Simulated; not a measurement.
# FeSi: properties of a relaxed candidate, part 4 of 4

The task, for FeSi: compute bands, density of states and charges, tighten the relaxation, test it by its phonons and repeat the electronic structure at other levels of theory.

DFT PBE, scalar-relativistic, plane waves, PAW. Earlier steps stand in the parts before.

### 5 Force constants and dispersion

input.yaml

```yaml
crystal:
  lattice:
    - [4.4479478847, 0.0, 0.0]
    - [0.0, 4.4479478847, 0.0]
    - [0.0, 0.0, 4.4479478847]
  atoms:
    - { symbol: Fe, position: [0.1359992632, 0.1359992632, 0.1359992632] }
    - { symbol: Fe, position: [0.3640007368, 0.8640007368, 0.6359992632] }
    - { symbol: Fe, position: [0.6359992632, 0.3640007368, 0.8640007368] }
    - { symbol: Fe, position: [0.8640007368, 0.6359992632, 0.3640007368] }
    - { symbol: Si, position: [0.8407165754, 0.8407165754, 0.8407165754] }
    - { symbol: Si, position: [0.6592834246, 0.1592834246, 0.3407165754] }
    - { symbol: Si, position: [0.3407165754, 0.6592834246, 0.1592834246] }
    - { symbol: Si, position: [0.1592834246, 0.3407165754, 0.6592834246] }
basis:
  ecutwfc: 420
kpoints:
  mp_grid: { grid: [8, 8, 8] }
hamiltonian:
  xc: pbe
scf:
  occupations: { method: gaussian, width: 0.01 }
output:
  eigenvalues: true
phonons:
  method: dfpt
  eigenvectors: true
  qmesh: [2, 2, 2]
  temperatures: { t_max: 1000, t_step: 100 }
  qpath:
    path:
      - [[0.0, 0.0, 0.0], [0.0, 0.5, 0.0], [0.5, 0.5, 0.0], [0.0, 0.0, 0.0], [0.5, 0.5, 0.5], [0.0, 0.5, 0.0]]
      - [[0.5, 0.5, 0.5], [0.5, 0.5, 0.0], [0.5, 0.0, 0.0]]
    npoints: 8
```

Launch:

```console
dft run input.yaml --threads 1 --pin off --max-ram 2560MiB --backend cpu --events-out ev --progress --plain --runs-dir out
```

Output:

```text
Warning: phonons: the dynamical matrix that this run interpolates holds no multipole term above the dipole-dipole one, and a site of this crystal is no centre of inversion, so its interpolated transverse optical and acoustic branches and sound speeds can stay off near Gamma, and the density of states and the thermodynamics with them. What a run solves at a wave vector of phonons.qpoints, Gamma apart, where the deck admits one, is free of this, and under fd what a larger phonons.supercell samples
Warning: RAYON_NUM_THREADS=1 ignored (pool sized by the plan → 1); use --threads N
[... 9 set-up lines as earlier in the session ...]
Crystal: 8 atoms, lattice volume = 87.999 Å³
Basis set: ecut = 420 eV, 1743 PW (Γ), exchange–correlation on 60×60×60 points (8 copies of the dense FFT grid, shifted against one another)
Bands: 48, of which v1, the nominal top of the filled ones, is band 40 counted from 1 (39 counted from 0)
[... 1 set-up line as earlier in the session ...]
k-points: 45 of 512 (time reversal used)
[... 8 set-up lines as earlier in the session ...]
SCF iter   1: F=—  HF=-20469.287630 eV  |F-HF|=—  |Δ(HF+E_count)|=         —  Δρ=1.24e-2  dr2=4.01e-2  ethr=1.77e-3  ⟨swp⟩=6.4  Hψ=8240  notcnv=0
preconditioner: auto → Resta (q_TF=auto, 2.685 Å⁻¹)  ε∞=23.2  [insulator: Δε(μ)=0.195 eV  Ē_g=5.820 eV  σ=0.010 eV  W_gap=1.00  n_scr=26 (ndim 8)  ℏωp=27.4 eV  f_vac=0.000  D(μ)=0.00/eV (n_scr^D=0)  ε∞_Penn≈23.2]
SCF iter   2: F=—  HF=-20469.271770 eV  |F-HF|=—  |Δ(HF+E_count)|=   1.59e-2  Δρ=5.04e-3  dr2=8.58e-3  ethr=5.01e-5  ⟨swp⟩=2.0  Hψ=2818  notcnv=0  defer=134
SCF iter   3: F=—  HF=-20469.269403 eV  |F-HF|=—  |Δ(HF+E_count)|=   2.37e-3  Δρ=8.95e-4  dr2=4.08e-4  ethr=1.07e-5  ⟨swp⟩=2.0  Hψ=3027  notcnv=0  defer=134
SCF iter   4: F=—  HF=-20469.269360 eV  |F-HF|=—  |Δ(HF+E_count)|=   4.33e-5  Δρ=3.28e-4  dr2=7.81e-5  ethr=5.10e-7  ⟨swp⟩=2.0  Hψ=3326  notcnv=0  defer=134
SCF iter   5: F=—  HF=-20469.269348 eV  |F-HF|=—  |Δ(HF+E_count)|=   1.17e-5  Δρ=6.36e-5  dr2=2.64e-6  ethr=9.77e-8  ⟨swp⟩=2.0  Hψ=2805  notcnv=0  defer=134
SCF iter   6: F=—  HF=-20469.269328 eV  |F-HF|=—  |Δ(HF+E_count)|=   2.02e-5  Δρ=1.56e-5  dr2=1.35e-7  ethr=3.29e-9  ⟨swp⟩=2.1  Hψ=3156  notcnv=0  defer=134
SCF iter   7: F=—  HF=-20469.269328 eV  |F-HF|=—  |Δ(HF+E_count)|=   1.74e-8  Δρ=4.20e-6  dr2=1.07e-8  ethr=1.69e-10  ⟨swp⟩=2.9  Hψ=4035  notcnv=0  defer=134
SCF iter   8: F=—  HF=-20469.269328 eV  |F-HF|=—  |Δ(HF+E_count)|=   1.20e-9  Δρ=9.44e-7  dr2=5.88e-10  ethr=1.34e-11  ⟨swp⟩=2.0  Hψ=2799  notcnv=0  defer=134
SCF iter   9: F=—  HF=-20469.269328 eV  |F-HF|=—  |Δ(HF+E_count)|=  3.27e-11  Δρ=4.48e-7  dr2=1.33e-10  ethr=1.00e-12  ⟨swp⟩=1.0  Hψ=2026  notcnv=0  defer=134
SCF iter  10: F=-20469.269328 eV  HF=-20469.269328 eV  |F-HF|=7.28e-12  |Δ(HF+E_count)|=  1.82e-11  Δρ=4.38e-8  dr2=1.05e-12  ethr=1.00e-12  ⟨swp⟩=8.8  Hψ=10973  notcnv=0
SCF 1 converged in 10 iterations: F = -20469.269328 eV  dr2 = 1.05e-12
Initial density: read from a saved state, or passed on in memory by an earlier SCF of this step, an earlier step, the calling program or the single point that the run made first
[... 2 lines left out ...]
eigensolver tolerance schedule: the retry pair's looser diagonalisation over-reported the residual by 5826361.34 of it (diagonalisation noise at an unbounded share of the residual, at the tolerance the schedule requests for it); recorded, not acted on — ethr = c·dr2/N_el stays at c = 1.0e-1
preconditioner: auto → Resta (q_TF=auto, 2.685 Å⁻¹)  ε∞=23.3  [insulator: Δε(μ)=0.169 eV  Ē_g=5.810 eV  σ=0.010 eV  W_gap=1.00  n_scr=26 (ndim 8)  ℏωp=27.4 eV  f_vac=0.000  D(μ)=0.00/eV (n_scr^D=0)  ε∞_Penn≈23.3]
[... 10 lines left out ...]
SCF 2 converged in 7 iterations: F = -20469.269328 eV  dr2 = 2.64e-14
k-points: 170 of 512 (irreducible under 2 space group operations, time reversal used)
[... 1 line left out ...]
SCF iter   1: F=—  HF=-20469.269352 eV  |F-HF|=—  |Δ(HF+E_count)|=         —  Δρ=1.08e-6  dr2=5.61e-10  ethr=4.21e-7  ⟨swp⟩=3.0  Hψ=46803  notcnv=0  defer=1017
eigensolver tolerance schedule: the retry pair's looser diagonalisation over-reported the residual by 600393.24 of it (diagonalisation noise at an unbounded share of the residual, at the tolerance the schedule requests for it); recorded, not acted on — ethr = c·dr2/N_el stays at c = 1.0e-1
preconditioner: auto → Resta (q_TF=auto, 2.685 Å⁻¹)  ε∞=23.2  [insulator: Δε(μ)=0.169 eV  Ē_g=5.814 eV  n_scr=26 (ndim 8)  ℏωp=27.4 eV  f_vac=0.000  ε∞_Penn≈23.2]
SCF iter   2: F=—  HF=-20469.269328 eV  |F-HF|=—  |Δ(HF+E_count)|=   2.39e-5  Δρ=1.86e-6  dr2=2.25e-9  ethr=1.00e-12  ⟨swp⟩=3.1  Hψ=21396  notcnv=0  defer=909
SCF iter   3: F=—  HF=-20469.269328 eV  |F-HF|=—  |Δ(HF+E_count)|=  3.17e-10  Δρ=5.98e-7  dr2=1.90e-10  ethr=1.00e-12  ⟨swp⟩=2.0  Hψ=10627  notcnv=0  defer=909
SCF iter   4: F=-20469.269328 eV  HF=-20469.269328 eV  |F-HF|=5.46e-11  |Δ(HF+E_count)|=  2.18e-11  Δρ=3.44e-7  dr2=5.76e-11  ethr=1.00e-12  ⟨swp⟩=7.5  Hψ=27548  notcnv=0
SCF 3 converged in 4 iterations: F = -20469.269328 eV  dr2 = 5.76e-11
DFPT response loops at Γ: preconditioner auto → Resta (q_TF=auto, 2.685 Å⁻¹)  ε∞=18.9 (no band partly filled); β = 1.00, the filter's whole step (`scf.mixing.beta` (0.50) is not read by the response loops at its default; to damp them type it under 1.00, their step now; it binds the ground state too); Broyden in place of MSR1
── the response to a field inside a basis, on 12×12×12 k-points: an SCF that follows is theirs, and a resumed run solves both again ──
Bands: 41, of which v1, the nominal top of the filled ones, is band 40 counted from 1 (39 counted from 0)
k-points: 76 of 1728 (time reversal used)
[... 2 set-up lines as earlier in the session ...]
Eigensolver: Dense (76 Hₖ)
SCF iter   1: F=—  HF=-20469.138930 eV  |F-HF|=—  |Δ(HF+E_count)|=         —  Δρ=3.88e-4  dr2=6.64e-5  ethr=1.00e-1
preconditioner: auto → Resta (q_TF=auto, 2.685 Å⁻¹)  ε∞=50.6  [insulator: Δε(μ)=0.165 eV  Ē_g=3.893 eV  n_scr=26 (ndim 8)  ℏωp=27.4 eV  f_vac=0.000  ε∞_Penn≈50.6]
SCF iter   2: F=—  HF=-20469.138930 eV  |F-HF|=—  |Δ(HF+E_count)|=   2.80e-7  Δρ=1.37e-4  dr2=6.87e-6  ethr=8.30e-8
SCF iter   3: F=—  HF=-20469.138932 eV  |F-HF|=—  |Δ(HF+E_count)|=   2.19e-6  Δρ=2.43e-4  dr2=3.78e-5  ethr=8.58e-9
SCF iter   4: F=—  HF=-20469.138927 eV  |F-HF|=—  |Δ(HF+E_count)|=   4.89e-6  Δρ=3.44e-5  dr2=7.46e-7  ethr=8.58e-9
SCF iter   5: F=—  HF=-20469.138928 eV  |F-HF|=—  |Δ(HF+E_count)|=   1.43e-7  Δρ=1.12e-5  dr2=1.00e-7  ethr=9.32e-10
SCF iter   6: F=-20469.138928 eV  HF=-20469.138928 eV  |F-HF|=2.21e-9  |Δ(HF+E_count)|=   1.55e-8  Δρ=2.35e-6  dr2=3.77e-9  ethr=1.26e-10
SCF 1 converged in 6 iterations: F = -20469.138928 eV  dr2 = 3.77e-9
DFPT response loops at Γ: preconditioner auto → Resta (q_TF=auto, 2.685 Å⁻¹)  ε∞=19.1 (no band partly filled); β = 1.00, the filter's whole step (`scf.mixing.beta` (0.50) is not read by the response loops at its default; to damp them type it under 1.00, their step now; it binds the ground state too); Broyden in place of MSR1
NSCF: frozen V_eff on 45 k-points
NSCF: frozen V_eff on 260 k-points
DFPT response loops at q = (0, 0, 0) (fractional): preconditioner auto → Resta (q_TF=auto, 2.685 Å⁻¹)  ε∞=18.9 (no band partly filled); β = 1.00, the filter's whole step (`scf.mixing.beta` (0.50) is not read by the response loops at its default; to damp them type it under 1.00, their step now; it binds the ground state too); Broyden in place of MSR1
the response loops of the zone centre start from zero, take more passes and end by a threshold: the memory limit or budget leaves too little room for the subspace of the ground state's own states beside the solves, or none could be made (phonons.method)
NSCF: frozen V_eff on 520 k-points
DFPT response loops at q = (0, 0, -0.5) (fractional): mixed as the last ones told, above
phonons.qmesh, q = [0.0000, 0.0000, -0.5000]: its response loops start from zero, take more passes and end by a threshold: the memory limit or budget leaves too little room for the subspace of the ground state's own states beside the solves, or none could be made (phonons.method)
```

Run time: 50 min. Hardware: 1 thread of Arm Neoverse V1, shared host.

The run hit its time limit, so its numbers aren't used.

### 6 Phonons at the zone centre

Edit input.yaml of step 5 so:

```diff
@@ -27,8 +27 @@
   eigenvectors: true
-  qmesh: [2, 2, 2]
-  temperatures: { t_max: 1000, t_step: 100 }
-  qpath:
-    path:
-      - [[0.0, 0.0, 0.0], [0.0, 0.5, 0.0], [0.5, 0.5, 0.0], [0.0, 0.0, 0.0], [0.5, 0.5, 0.5], [0.0, 0.5, 0.0]]
-      - [[0.5, 0.5, 0.5], [0.5, 0.5, 0.0], [0.5, 0.0, 0.0]]
-    npoints: 8
```

Launch:

```console
dft run input.yaml --threads 1 --pin off --max-ram 2560MiB --backend cpu --events-out ev --progress --plain --runs-dir out
```

Output:

```text
Warning: RAYON_NUM_THREADS=1 ignored (pool sized by the plan → 1); use --threads N
[... 9 set-up lines as earlier in the session ...]
Crystal: 8 atoms, lattice volume = 87.999 Å³
Basis set: ecut = 420 eV, 1743 PW (Γ), exchange–correlation on 60×60×60 points (8 copies of the dense FFT grid, shifted against one another)
Bands: 48, of which v1, the nominal top of the filled ones, is band 40 counted from 1 (39 counted from 0)
[... 1 set-up line as earlier in the session ...]
k-points: 260 of 512 (irreducible under 1 space group operation, time reversal used)
[... 8 set-up lines as earlier in the session ...]
SCF iter   1: F=—  HF=-20469.287623 eV  |F-HF|=—  |Δ(HF+E_count)|=         —  Δρ=1.24e-2  dr2=4.01e-2  ethr=1.77e-3  ⟨swp⟩=6.2  Hψ=47566  notcnv=0
preconditioner: auto → Resta (q_TF=auto, 2.685 Å⁻¹)  ε∞=23.2  [insulator: Δε(μ)=0.195 eV  Ē_g=5.820 eV  σ=0.010 eV  W_gap=1.00  n_scr=26 (ndim 8)  ℏωp=27.4 eV  f_vac=0.000  D(μ)=0.00/eV (n_scr^D=0)  ε∞_Penn≈23.2]
SCF iter   2: F=—  HF=-20469.271775 eV  |F-HF|=—  |Δ(HF+E_count)|=   1.58e-2  Δρ=5.04e-3  dr2=8.60e-3  ethr=5.01e-5  ⟨swp⟩=2.0  Hψ=16396  notcnv=0  defer=774
SCF iter   3: F=—  HF=-20469.269406 eV  |F-HF|=—  |Δ(HF+E_count)|=   2.37e-3  Δρ=8.95e-4  dr2=4.08e-4  ethr=1.07e-5  ⟨swp⟩=2.0  Hψ=17374  notcnv=0  defer=774
SCF iter   4: F=—  HF=-20469.269364 eV  |F-HF|=—  |Δ(HF+E_count)|=   4.20e-5  Δρ=3.33e-4  dr2=8.05e-5  ethr=5.10e-7  ⟨swp⟩=2.0  Hψ=19223  notcnv=0  defer=774
SCF iter   5: F=—  HF=-20469.269348 eV  |F-HF|=—  |Δ(HF+E_count)|=   1.59e-5  Δρ=6.32e-5  dr2=2.63e-6  ethr=1.01e-7  ⟨swp⟩=2.0  Hψ=16200  notcnv=0  defer=774
SCF iter   6: F=—  HF=-20469.269328 eV  |F-HF|=—  |Δ(HF+E_count)|=   2.04e-5  Δρ=1.57e-5  dr2=1.36e-7  ethr=3.28e-9  ⟨swp⟩=2.1  Hψ=17872  notcnv=0  defer=774
SCF iter   7: F=—  HF=-20469.269328 eV  |F-HF|=—  |Δ(HF+E_count)|=   1.75e-8  Δρ=4.22e-6  dr2=1.07e-8  ethr=1.70e-10  ⟨swp⟩=2.9  Hψ=23471  notcnv=0  defer=774
SCF iter   8: F=—  HF=-20469.269328 eV  |F-HF|=—  |Δ(HF+E_count)|=   1.19e-9  Δρ=9.28e-7  dr2=5.68e-10  ethr=1.34e-11  ⟨swp⟩=2.0  Hψ=16191  notcnv=0  defer=774
SCF iter   9: F=—  HF=-20469.269328 eV  |F-HF|=—  |Δ(HF+E_count)|=  3.64e-11  Δρ=4.51e-7  dr2=1.34e-10  ethr=1.00e-12  ⟨swp⟩=1.0  Hψ=11706  notcnv=0  defer=774
SCF iter  10: F=-20469.269328 eV  HF=-20469.269328 eV  |F-HF|=0.00e0  |Δ(HF+E_count)|=  2.18e-11  Δρ=4.38e-8  dr2=1.05e-12  ethr=1.00e-12  ⟨swp⟩=8.7  Hψ=64024  notcnv=0
SCF 1 converged in 10 iterations: F = -20469.269328 eV  dr2 = 1.05e-12
DFPT response loops at Γ: preconditioner auto → Resta (q_TF=auto, 2.685 Å⁻¹)  ε∞=18.9 (no band partly filled); β = 1.00, the filter's whole step (`scf.mixing.beta` (0.50) is not read by the response loops at its default; to damp them type it under 1.00, their step now; it binds the ground state too); Broyden in place of MSR1
the response loops of the zone centre start from zero, take more passes and end by a threshold: the memory limit or budget leaves too little room for the subspace of the ground state's own states beside the solves, or none could be made (phonons.method)
```

Wall time 17 min (1 thread of Arm Neoverse V1, shared host).

It was stopped at the time limit.

### 7 The same geometry with r2SCAN

input.yaml

```yaml
crystal:
  lattice:
    - [4.4480050182, 0.0, 0.0]
    - [0.0, 4.4480050182, 0.0]
    - [0.0, 0.0, 4.4480050182]
  atoms:
    - { symbol: Fe, position: [0.1359995434, 0.1359995434, 0.1359995434] }
    - { symbol: Fe, position: [0.3640004566, 0.8640004566, 0.6359995434] }
    - { symbol: Fe, position: [0.6359995434, 0.3640004566, 0.8640004566] }
    - { symbol: Fe, position: [0.8640004566, 0.6359995434, 0.3640004566] }
    - { symbol: Si, position: [0.8407167122, 0.8407167122, 0.8407167122] }
    - { symbol: Si, position: [0.6592832878, 0.1592832878, 0.3407167122] }
    - { symbol: Si, position: [0.3407167122, 0.6592832878, 0.1592832878] }
    - { symbol: Si, position: [0.1592832878, 0.3407167122, 0.6592832878] }
basis:
  ecutwfc: 500
kpoints:
  mp_grid: { grid: [8, 8, 8] }
  band_path:
    path:
      - [[0.0, 0.0, 0.0], [0.0, 0.5, 0.0], [0.5, 0.5, 0.0], [0.0, 0.0, 0.0], [0.5, 0.5, 0.5], [0.0, 0.5, 0.0]]
      - [[0.5, 0.5, 0.5], [0.5, 0.5, 0.0], [0.5, 0.0, 0.0]]
    npoints: 14
hamiltonian:
  xc: r2scan
scf:
  occupations: { method: gaussian, width: 0.01 }
  n_extra_bands: 20
output:
  forces: true
  stress: true
  eigenvalues: true
  populations: true
  dos: { projected: true, de: 0.02, nscf_kmesh: { grid: [10, 10, 10] } }
  bader: true
  write_density: true
  write_potential: true
  elf: true
  volumetric_format: npy
```

Launch:

```console
dft run input.yaml --threads 1 --pin off --max-ram 2560MiB --backend cpu --events-out ev --progress --plain --runs-dir out
```

Output:

```text
Warning: RAYON_NUM_THREADS=1 ignored (pool sized by the plan → 1); use --threads N
scf.n_extra_bands = 20 over 40 filled bands (N_el = 80.0): the run solves 60 bands
[... 2 set-up lines as earlier in the session ...]
Pseudopotential: Fe, paw, valence charge 16, recommended cutoff 500 eV (meta_gga), Fe.paw
Pseudopotential: Si, paw, valence charge 4, recommended cutoff 500 eV (meta_gga), Si.paw
Functional definition: r2SCAN
  parameter k0 = 0.174
  parameter k1 = 0.065
  parameter a1 = 4.9479
  exchange = r2scan_x(k0 = k0, k1 = k1, a1 = a1)
  correlation = r2scan_c
Crystal: 8 atoms, lattice volume = 88.003 Å³
Basis set: ecut = 500 eV, 2205 PW (Γ), exchange–correlation on 144×144×144 points (64 copies of the dense FFT grid, shifted against one another)
Bands: 60, of which v1, the nominal top of the filled ones, is band 40 counted from 1 (39 counted from 0)
[... 2 set-up lines as earlier in the session ...]
k-points: 45 of 512 (time reversal used)
[... 3 set-up lines as earlier in the session ...]
PAW frozen core: Fe, regenerated for the run's functional (the file was generated under x = pbe(κ = 0.804, μ = 0.2195149727645171), c = pbe(β = 0.06672455060314922))
PAW frozen core: Si, regenerated for the run's functional (the file was generated under x = pbe(κ = 0.804, μ = 0.2195149727645171), c = pbe(β = 0.06672455060314922))
PAW one-centre angular grid: Fe, 590 points (default); XC on 160 Gauss nodes
PAW one-centre angular grid: Si, 302 points (default); XC on 160 Gauss nodes
[... 2 set-up lines as earlier in the session ...]
Functional: x = r2scan, c = r2scan; τ floored in thin density (d = 2e-4 eV/Å³)
SCF iter   1: F=—  HF=-20501.663924 eV  |F-HF|=—  |Δ(HF+E_count)|=         —  Δρ=1.81e-2  dr2=9.73e-2  dr2_τ=3.26e-1  ethr=1.77e-3  ⟨swp⟩=6.0  Hψ=11315  notcnv=0  defer=99
preconditioner: auto → Resta (q_TF=auto, 2.685 Å⁻¹)  ε∞=8.9  [insulator: Δε(μ)=0.305 eV  Ē_g=9.730 eV  σ=0.010 eV  W_gap=1.00  n_scr=26 (ndim 8)  ℏωp=27.4 eV  f_vac=0.000  D(μ)=0.00/eV (n_scr^D=0)  ε∞_Penn≈8.9]
SCF iter   2: F=—  HF=-20501.961303 eV  |F-HF|=—  |Δ(HF+E_count)|=   2.97e-1  Δρ=1.03e-2  dr2=3.22e-2  dr2_τ=1.31e-3  ethr=1.22e-4  ⟨swp⟩=2.0  Hψ=4443  notcnv=0  defer=642
SCF iter   3: F=—  HF=-20501.967963 eV  |F-HF|=—  |Δ(HF+E_count)|=   6.66e-3  Δρ=5.39e-3  dr2=1.81e-2  dr2_τ=1.31e-4  ethr=4.03e-5  ⟨swp⟩=2.0  Hψ=3396  notcnv=0  defer=642
SCF iter   4: F=—  HF=-20501.966048 eV  |F-HF|=—  |Δ(HF+E_count)|=   1.91e-3  Δρ=2.14e-3  dr2=3.19e-3  dr2_τ=7.97e-5  ethr=2.26e-5  ⟨swp⟩=3.0  Hψ=3342  notcnv=0  defer=642
SCF iter   5: F=—  HF=-20501.965607 eV  |F-HF|=—  |Δ(HF+E_count)|=   4.41e-4  Δρ=5.14e-4  dr2=1.34e-4  dr2_τ=3.91e-6  ethr=3.98e-6  ⟨swp⟩=2.0  Hψ=3022  notcnv=0  defer=642
SCF iter   6: F=—  HF=-20501.965613 eV  |F-HF|=—  |Δ(HF+E_count)|=   6.01e-6  Δρ=1.68e-4  dr2=1.51e-5  dr2_τ=3.60e-7  ethr=1.68e-7  ⟨swp⟩=2.2  Hψ=2696  notcnv=0  defer=642
SCF iter   7: F=—  HF=-20501.965602 eV  |F-HF|=—  |Δ(HF+E_count)|=   1.11e-5  Δρ=8.30e-5  dr2=4.32e-6  dr2_τ=4.44e-8  ethr=1.89e-8  ⟨swp⟩=2.8  Hψ=2927  notcnv=0  defer=642
SCF iter   8: F=-20501.965601 eV  HF=-20501.965601 eV  |F-HF|=3.31e-8  |Δ(HF+E_count)|=   3.71e-7  Δρ=9.14e-6  dr2=5.92e-8  dr2_τ=5.03e-10  ethr=1.25e-10  ⟨swp⟩=13.2  Hψ=21289  notcnv=0
SCF 1 converged in 8 iterations: F = -20501.965601 eV  dr2 = 5.92e-8
NSCF: frozen V_eff on 100 k-points
NSCF: frozen V_eff on 76 k-points
```

It took 5.8 min on 1 thread of Arm Neoverse V1, shared host.

Time ran out before the run ended; nothing from it is used below.

### 8 Level of theory: PBEsol

Edit input.yaml of step 7 so:

```diff
@@ -15,3 +15,3 @@
 basis:
-  ecutwfc: 500
+  ecutwfc: 420
 kpoints:
@@ -24,3 +24,3 @@
 hamiltonian:
-  xc: r2scan
+  xc: pbesol
 scf:
```

Launch:

```console
dft run input.yaml --threads 1 --pin off --max-ram 2560MiB --backend cpu --events-out ev --progress --plain --runs-dir out
```

Output:

```text
Warning: RAYON_NUM_THREADS=1 ignored (pool sized by the plan → 1); use --threads N
scf.n_extra_bands = 20 over 40 filled bands (N_el = 80.0): the run solves 60 bands
[... 4 set-up lines as earlier in the session ...]
Functional definition: PBEsol
  exchange = pbesol_x
  correlation = pbesol_c
Crystal: 8 atoms, lattice volume = 88.003 Å³
Basis set: ecut = 420 eV, 1743 PW (Γ), exchange–correlation on 60×60×60 points (8 copies of the dense FFT grid, shifted against one another)
Bands: 60, of which v1, the nominal top of the filled ones, is band 40 counted from 1 (39 counted from 0)
[... 2 set-up lines as earlier in the session ...]
k-points: 45 of 512 (time reversal used)
[... 3 set-up lines as earlier in the session ...]
PAW frozen core: Fe, regenerated for the run's functional, and the local potential with it (the file was generated under x = pbe(κ = 0.804, μ = 0.2195149727645171), c = pbe(β = 0.06672455060314922))
PAW frozen core: Si, regenerated for the run's functional, and the local potential with it (the file was generated under x = pbe(κ = 0.804, μ = 0.2195149727645171), c = pbe(β = 0.06672455060314922))
[... 4 set-up lines as earlier in the session ...]
Functional: x = pbesol(κ = 0.804, μ = 0.12345679012345678), c = pbesol(β = 0.046)
SCF iter   1: F=—  HF=-20286.490177 eV  |F-HF|=—  |Δ(HF+E_count)|=         —  Δρ=1.88e-2  dr2=1.63e-1  ethr=1.77e-3  ⟨swp⟩=6.0  Hψ=11077  notcnv=0  defer=107
preconditioner: auto → Resta (q_TF=auto, 2.685 Å⁻¹)  ε∞=10.0  [insulator: Δε(μ)=0.180 eV  Ē_g=9.166 eV  σ=0.010 eV  W_gap=1.00  n_scr=26 (ndim 8)  ℏωp=27.4 eV  f_vac=0.000  D(μ)=0.00/eV (n_scr^D=0)  ε∞_Penn≈10.0]
SCF iter   2: F=—  HF=-20286.457850 eV  |F-HF|=—  |Δ(HF+E_count)|=   3.23e-2  Δρ=6.68e-3  dr2=2.41e-2  ethr=2.04e-4  ⟨swp⟩=2.0  Hψ=3370  notcnv=0  defer=635
SCF iter   3: F=—  HF=-20286.453678 eV  |F-HF|=—  |Δ(HF+E_count)|=   4.17e-3  Δρ=8.94e-4  dr2=5.06e-4  ethr=3.01e-5  ⟨swp⟩=2.0  Hψ=3019  notcnv=0  defer=635
SCF iter   4: F=—  HF=-20286.453567 eV  |F-HF|=—  |Δ(HF+E_count)|=   1.11e-4  Δρ=1.36e-4  dr2=1.45e-5  ethr=6.32e-7  ⟨swp⟩=2.2  Hψ=3392  notcnv=0  defer=635
SCF iter   5: F=—  HF=-20286.453525 eV  |F-HF|=—  |Δ(HF+E_count)|=   4.17e-5  Δρ=7.40e-5  dr2=2.90e-6  ethr=1.81e-8  ⟨swp⟩=2.0  Hψ=3145  notcnv=0  defer=635
SCF iter   6: F=-20286.453524 eV  HF=-20286.453524 eV  |F-HF|=2.82e-8  |Δ(HF+E_count)|=   4.78e-7  Δρ=1.19e-5  dr2=7.07e-8  ethr=1.25e-10  ⟨swp⟩=12.1  Hψ=19693  notcnv=0
SCF 1 converged in 6 iterations: F = -20286.453524 eV  dr2 = 7.07e-8
NSCF: frozen V_eff on 100 k-points
NSCF: frozen V_eff on 76 k-points
```

It took 3.8 min on 1 thread of Arm Neoverse V1, shared host.

Time ran out before the run ended; nothing from it is used below.

### 9 Results

This closing draws on all 4 parts.

```
     quantity                          value
          gap  0.17 eV, indirect on the path
Bader charges           Fe -0.30, Si +0.30 e
```

In words: Of the projected weight, the top eV of the valence band is Fe 3d (94 %), and the lowest eV of the conduction band Fe 3d (89 %). Bader charges stay under 0.3 e, so little charge moves between the atoms. Against the measured lattice constant a of FeSi, 4.4845 Å (300 K; powder; “Near coincidence of metal-insulator transition and quantum critical fluctuations: Electronic ground state and magnetic order in Fe1-xCoxSi”, 2023, arxiv:2303.13999), the calculated 4.448 Å is off by -0.8 %. 4 values of this kind are on record (4.4845 to 4.495 Å); this one was drawn at random among those near their median, those with a stated uncertainty first. That is the cell relaxed with PBE. The calculation is for a static lattice.
